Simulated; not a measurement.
# K2AgSbI6: normal modes, part 2 of 2

This session takes K2AgSbI6 and sets out to relax the cell and get the zone-centre phonons.

DFT PBEsol, scalar-relativistic, plane waves, PAW. The steps go on from the part before.

## (4) Zero of the scan

File input.yaml:

```yaml
crystal:
  lattice:
    - [0.0, 5.879524576, 5.879524576]
    - [5.879524576, 0.0, 5.879524576]
    - [5.879524576, 5.879524576, 0.0]
  atoms:
    - { symbol: K, position: [0.75, 0.75, 0.75] }
    - { symbol: K, position: [0.25, 0.25, 0.25] }
    - { symbol: Ag, position: [0.5, 0.5, 0.5] }
    - { symbol: Sb, position: [0.0, 0.0, 0.0] }
    - { symbol: I, position: [0.7465513895, 0.2534486105, 0.2534486105] }
    - { symbol: I, position: [0.2534486105, 0.2534486105, 0.7465513895] }
    - { symbol: I, position: [0.2534486105, 0.7465513895, 0.7465513895] }
    - { symbol: I, position: [0.2534486105, 0.7465513895, 0.2534486105] }
    - { symbol: I, position: [0.7465513895, 0.2534486105, 0.7465513895] }
    - { symbol: I, position: [0.7465513895, 0.7465513895, 0.2534486105] }
basis:
  ecutwfc: 420
kpoints:
  mp_grid: { grid: [6, 6, 6] }
hamiltonian:
  xc: pbesol
scf:
  occupations: { method: gaussian, width: 0.03 }
output:
  forces: true
  stress: true
  eigenvalues: true
```

The run is started by

```bash
$ dft run input.yaml --threads 2 --pin off --max-ram 5120MiB --backend cpu --events-out ev --progress --plain --runs-dir out
```

The log of the run (excerpt; [...] marks lines left out):

```text
Warning: RAYON_NUM_THREADS=2 ignored (pool sized by the plan → 2); use --threads N
[...]
Pseudopotentials: kind: paw
Pseudopotential: K, paw, valence charge 9, recommended cutoff 420 eV (normal), K.paw
Pseudopotential: Ag, paw, valence charge 19, recommended cutoff 420 eV (normal), Ag.paw
Pseudopotential: Sb, paw, valence charge 15, recommended cutoff 420 eV (normal), Sb.paw
Pseudopotential: I, paw, valence charge 17, recommended cutoff 420 eV (normal), I.paw
Functional definition: PBEsol
[...]
Crystal: 10 atoms, lattice volume = 406.496 Å³
Basis set: ecut = 420 eV, 7823 PW (Γ), exchange–correlation on 120×120×120 points (8 copies of the dense FFT grid, shifted against one another)
Bands: 93, of which v1, the nominal top of the filled ones, is band 77 counted from 1 (76 counted from 0)
Symmetry: 48 space group operations
[...]
SCF converged after 8 iterations
Free energy (F): -61563.233013 eV
[...]
E sigma→0 (E₀):  -61563.233013 eV
Entropy (-TS):   -0.000000 eV (-0.000 meV/atom)
Fermi energy:    5.353802 eV
[...]
--- Forces (eV/Å), atoms counted from 1 ---
  atom   1  K      0.00000000     0.00000000    -0.00000000
  atom   2  K      0.00000000    -0.00000000     0.00000000
  atom   3  Ag     0.00000000    -0.00000000    -0.00000000
  atom   4  Sb    -0.00000000     0.00000000     0.00000000
  atom   5  I     -0.00111667    -0.00000000    -0.00000000
  atom   6  I     -0.00000000     0.00000000    -0.00111667
  atom   7  I      0.00111667     0.00000000    -0.00000000
  atom   8  I      0.00000000    -0.00111667     0.00000000
[...]
--- Stress (GPa, compression-positive) ---
       -0.000760      -0.000000       0.000000
        0.000000      -0.000760       0.000000
        0.000000      -0.000000      -0.000760
  P = ⅓ Tr σ = -0.0008 GPa (-0.008 kbar)
--- Band table (eV; the first three rows and the last of 16) ---
[...]
```

It took 16 s on 2 threads of Arm Neoverse V2, shared host; peak memory 1.1 GiB.

Reference values: F = -61563.2330 eV; pressure 0.00 GPa; largest force 0.001 eV/Å; gap on the mesh 0.16 eV.

## (5) Harmonic modes of this cell

Edit input.yaml of step 4 so:

```diff
@@ -25,4 +25,8 @@
 output:
-  forces: true
-  stress: true
   eigenvalues: true
+phonons:
+  method: fd
+  supercell: [1, 1, 1]
+  amplitude: 0.02
+  eigenvectors: true
+  dielectric: false
```

The run is started by

```bash
$ dft run input.yaml --threads 2 --pin off --max-ram 5120MiB --backend cpu --events-out ev --progress --plain --runs-dir out
```

The log of the run:

```text
Warning: RAYON_NUM_THREADS=2 ignored (pool sized by the plan → 2); use --threads N
[... 9 set-up lines as earlier in the session ...]
Crystal: 10 atoms, lattice volume = 406.496 Å³
Basis set: ecut = 420 eV, 7823 PW (Γ), exchange–correlation on 120×120×120 points (8 copies of the dense FFT grid, shifted against one another)
Bands: 93, of which v1, the nominal top of the filled ones, is band 77 counted from 1 (76 counted from 0)
[... 1 set-up line as earlier in the session ...]
k-points: 16 of 216
[... 16 set-up lines as earlier in the session ...]
SCF iter   1: F=—  HF=-61563.240439 eV  |F-HF|=—  |Δ(HF+E_count)|=         —  Δρ=2.91e-3  dr2=3.46e-2  ethr=1.77e-3  ⟨swp⟩=8.0  Hψ=6378  notcnv=0  defer=45
preconditioner: auto → Resta (q_TF=auto, 2.321 Å⁻¹)  ε∞=3.1  [insulator: Δε(μ)=0.117 eV  Ē_g=10.829 eV  σ=0.030 eV  W_gap=0.99  n_scr=64 (ndim 8)  ℏωp=15.6 eV  f_vac=0.191  D(μ)=0.03/eV (n_scr^D=0)  ε∞_Penn≈3.1]
SCF iter   2: F=—  HF=-61563.232292 eV  |F-HF|=—  |Δ(HF+E_count)|=   8.15e-3  Δρ=1.14e-3  dr2=5.19e-3  ethr=2.25e-5  ⟨swp⟩=2.6  Hψ=3061  notcnv=0  defer=164
SCF iter   3: F=—  HF=-61563.232348 eV  |F-HF|=—  |Δ(HF+E_count)|=   5.56e-5  Δρ=5.23e-4  dr2=1.23e-3  ethr=3.37e-6  ⟨swp⟩=2.0  Hψ=1686  notcnv=0  defer=164
SCF iter   4: F=—  HF=-61563.232682 eV  |F-HF|=—  |Δ(HF+E_count)|=   3.34e-4  Δρ=1.39e-4  dr2=1.27e-4  ethr=7.97e-7  ⟨swp⟩=2.0  Hψ=1766  notcnv=0  defer=164
SCF iter   5: F=—  HF=-61563.232761 eV  |F-HF|=—  |Δ(HF+E_count)|=   7.95e-5  Δρ=3.59e-5  dr2=1.66e-5  ethr=8.27e-8  ⟨swp⟩=2.0  Hψ=1892  notcnv=0  defer=164
SCF iter   6: F=—  HF=-61563.232769 eV  |F-HF|=—  |Δ(HF+E_count)|=   8.45e-6  Δρ=1.86e-5  dr2=2.91e-6  ethr=1.08e-8  ⟨swp⟩=2.0  Hψ=1896  notcnv=0  defer=164
SCF iter   7: F=—  HF=-61563.233013 eV  |F-HF|=—  |Δ(HF+E_count)|=   2.43e-4  Δρ=5.69e-6  dr2=2.69e-7  ethr=1.89e-9  ⟨swp⟩=3.0  Hψ=2577  notcnv=0  defer=164
SCF iter   8: F=—  HF=-61563.233013 eV  |F-HF|=—  |Δ(HF+E_count)|=   3.08e-8  Δρ=1.73e-6  dr2=1.89e-8  ethr=1.75e-10  ⟨swp⟩=2.0  Hψ=1976  notcnv=0  defer=164
SCF iter   9: F=-61563.233013 eV  HF=-61563.233013 eV  |F-HF|=5.68e-10  |Δ(HF+E_count)|=   5.86e-9  Δρ=4.59e-7  dr2=9.11e-10  ethr=1.00e-12  ⟨swp⟩=16.8  Hψ=9822  notcnv=0
SCF 1 converged in 9 iterations: F = -61563.233013 eV  dr2 = 9.11e-10
WARN: the harmonic batch is taken at displacements of 0.01 Å and a dr2 threshold of 1.0e-9 eV from here on, in place of the typed 0.02 Å and 1.0e-9 eV, a step that its levels, its solves or its constants may not bear out (scf.occupations.method, Limitations)
SCF iter   1: F=—  HF=-61563.240439 eV  |F-HF|=—  |Δ(HF+E_count)|=         —  Δρ=2.91e-3  dr2=3.46e-2  ethr=1.77e-3  ⟨swp⟩=8.0  Hψ=6378  notcnv=0  defer=45
[... 8 lines left out ...]
SCF 2 converged in 9 iterations: F = -61563.233013 eV  dr2 = 9.11e-10
Symmetry: 8 space group operations
k-points: 30 of 216 (time reversal used)
Initial density: handed on by an earlier stage of this run
Initial wavefunctions: pseudopotential atomic-orbital guess (no wavefunctions were taken with the density)
[... 2 lines left out ...]
preconditioner: auto → Resta (q_TF=auto, 2.321 Å⁻¹)  ε∞=3.1  [insulator: Δε(μ)=0.162 eV  Ē_g=10.849 eV  σ=0.030 eV  W_gap=1.00  n_scr=64 (ndim 8)  ℏωp=15.6 eV  f_vac=0.183  D(μ)=0.00/eV (n_scr^D=0)  ε∞_Penn≈3.1]
[... 8 lines left out ...]
SCF 3 converged in 9 iterations: F = -61563.232721 eV  dr2 = 1.46e-11
[... 9 lines left out ...]
SCF 4 converged in 8 iterations: F = -61563.232875 eV  dr2 = 3.34e-11
Symmetry: 4 space group operations
k-points: 46 of 216 (time reversal used)
[... 2 lines left out ...]
preconditioner: auto → Resta (q_TF=auto, 2.321 Å⁻¹)  ε∞=3.1  [insulator: Δε(μ)=0.161 eV  Ē_g=10.849 eV  σ=0.030 eV  W_gap=1.00  n_scr=64 (ndim 8)  ℏωp=15.6 eV  f_vac=0.183  D(μ)=0.00/eV (n_scr^D=0)  ε∞_Penn≈3.1]
[... 7 lines left out ...]
SCF 5 converged in 8 iterations: F = -61563.233019 eV  dr2 = 8.32e-11
Symmetry: 2 space group operations
k-points: 68 of 216 (time reversal used)
[... 7 lines left out ...]
SCF iter   7: F=—  HF=-61563.232999 eV  |F-HF|=—  |Δ(HF+E_count)|=   1.64e-9  Δρ=2.55e-7  dr2=2.75e-10  ethr=1.71e-12  ⟨swp⟩=2.0  Hψ=11453  notcnv=0  defer=4
SCF iter   8: F=-61563.232999 eV  HF=-61563.232999 eV  |F-HF|=7.28e-12  |Δ(HF+E_count)|=  2.18e-10  Δρ=6.26e-8  dr2=2.07e-11  ethr=1.00e-12  ⟨swp⟩=5.0  Hψ=21381  notcnv=0
SCF 6 converged in 8 iterations: F = -61563.232999 eV  dr2 = 2.07e-11
iter 1 solved again at ethr=3.79e-7 eV; its pass at ethr=3.10e-3 eV (dr2=5.84e-4 eV) is discarded
SCF iter   1: F=—  HF=-61563.232511 eV  |F-HF|=—  |Δ(HF+E_count)|=         —  Δρ=1.67e-4  dr2=1.23e-4  ethr=3.79e-7  ⟨swp⟩=6.0  Hψ=20562  notcnv=0  defer=4
preconditioner: auto → Resta (q_TF=auto, 2.321 Å⁻¹)  ε∞=3.1  [insulator: Δε(μ)=0.157 eV  Ē_g=10.848 eV  σ=0.030 eV  W_gap=1.00  n_scr=64 (ndim 8)  ℏωp=15.6 eV  f_vac=0.183  D(μ)=0.00/eV (n_scr^D=0)  ε∞_Penn≈3.1]
SCF iter   2: F=—  HF=-61563.232493 eV  |F-HF|=—  |Δ(HF+E_count)|=   1.76e-5  Δρ=8.17e-5  dr2=1.41e-5  ethr=7.98e-8  ⟨swp⟩=2.2  Hψ=3476  notcnv=0
SCF iter   3: F=—  HF=-61563.232488 eV  |F-HF|=—  |Δ(HF+E_count)|=   5.05e-6  Δρ=3.15e-5  dr2=3.16e-6  ethr=9.18e-9  ⟨swp⟩=2.0  Hψ=5085  notcnv=0
SCF iter   4: F=—  HF=-61563.232741 eV  |F-HF|=—  |Δ(HF+E_count)|=   2.53e-4  Δρ=8.17e-6  dr2=3.15e-7  ethr=2.05e-9  ⟨swp⟩=2.0  Hψ=5056  notcnv=0
SCF iter   5: F=—  HF=-61563.232741 eV  |F-HF|=—  |Δ(HF+E_count)|=  3.78e-10  Δρ=2.47e-6  dr2=3.80e-8  ethr=2.05e-10  ⟨swp⟩=2.0  Hψ=5036  notcnv=0
SCF iter   6: F=—  HF=-61563.232741 eV  |F-HF|=—  |Δ(HF+E_count)|=   8.37e-9  Δρ=8.13e-7  dr2=4.47e-9  ethr=2.47e-11  ⟨swp⟩=2.0  Hψ=4196  notcnv=0
SCF iter   7: F=—  HF=-61563.232741 eV  |F-HF|=—  |Δ(HF+E_count)|=   2.12e-9  Δρ=3.20e-7  dr2=5.66e-10  ethr=2.90e-12  ⟨swp⟩=2.0  Hψ=5059  notcnv=0
Step cancelled. What follows is not a result of the run: it is the report of the last solve that finished, which converged after 8 SCF iterations.
Free energy (F): -61563.232999 eV
Harris-Foulkes:  -61563.232999 eV  (|F-HF|=7.28e-12)
Internal energy: -61563.232999 eV  (E = F + TS)
E sigma→0 (E₀):  -61563.232999 eV
Entropy (-TS):   -0.000000 eV (-0.000 meV/atom)
Fermi energy:    5.353764 eV
--- Per-component energies (eV) ---
  E_band       = -3253.589792
  E_kinetic    = 2375.843578
  E_local      = -21085.629682  (includes V_loc(G=0)·N_el)
  E_nonlocal   = -58.684507
  E_hartree    = 10202.464005
  E_xc         = -1348.868543
  E_vxc        = -1425.625682  (∫ρ·V_xc dr)
  E_paw        = -38276.572743  (= ΣΔE_a)
  E_vpaw       = -3464.421729  (= ΣTr[D̂ρ^β])
  E_aug_tail   = 0.000357  (compensation charges beyond the density's cutoff)
  E_ewald      = -13375.128682
  E_core_change = 3.343219  (= ΣΔE_core)
  E_smearing   = -0.000000  (= −TS)
  E_closure    = 0.000000  (closes the sum)
  Σ components = -61563.232999   (vs F -61563.232999, Δ=0.00e0)
--- Forces (eV/Å), atoms counted from 1 ---
  atom   1  K     -0.00054926     0.00084205    -0.00000007
  atom   2  K     -0.00054926    -0.00084205    -0.00000007
  atom   3  Ag    -0.00118592     0.00000000    -0.00004487
  atom   4  Sb     0.00060930     0.00000000     0.00002135
  atom   5  I      0.00158918     0.00000000    -0.00369468
  atom   6  I     -0.00266949     0.00000000    -0.00109690
  atom   7  I      0.00378533     0.00000000     0.00369739
  atom   8  I     -0.00051212    -0.00110359     0.00000291
  atom   9  I     -0.00051212     0.00110359     0.00000291
  atom  10  I     -0.00000804     0.00000000     0.00111204
  max |Σ_I F_I| component: 2.38e-6 eV/Å
End of that report.
Error: SIGTERM received: cancelled by the caller after 7 completed SCF iterations
```

Run time: 7.4 min. Hardware: 2 threads of Arm Neoverse V2, shared host.

The run hit its time limit, so its numbers aren't used.

## (6) What came out

What follows sums up all 2 parts. Changes of volume or cell count from the first structure of part 1.

| quantity | value |
| --- | --- |
| relaxed cell (conventional) | a = 11.759 Å, b = 11.759 Å, c = 11.759 Å, α = 90.00°, β = 90.00°, γ = 90.00° |
| space group (0.01 Å) | Fm-3m (No. 225) |
| volume | 40.65 Å³/atom |
| formation energy (elements from runs with the same settings, not shown) | -0.71 eV/atom |
| zone-centre modes of this cell by finite displacements | timeout |

What this shows: The cell shrank by 6.8 % in volume on relaxing. This part did not finish, so it gives no result. These runs have no spin-orbit coupling; with I, Sb it would split and shift bands.
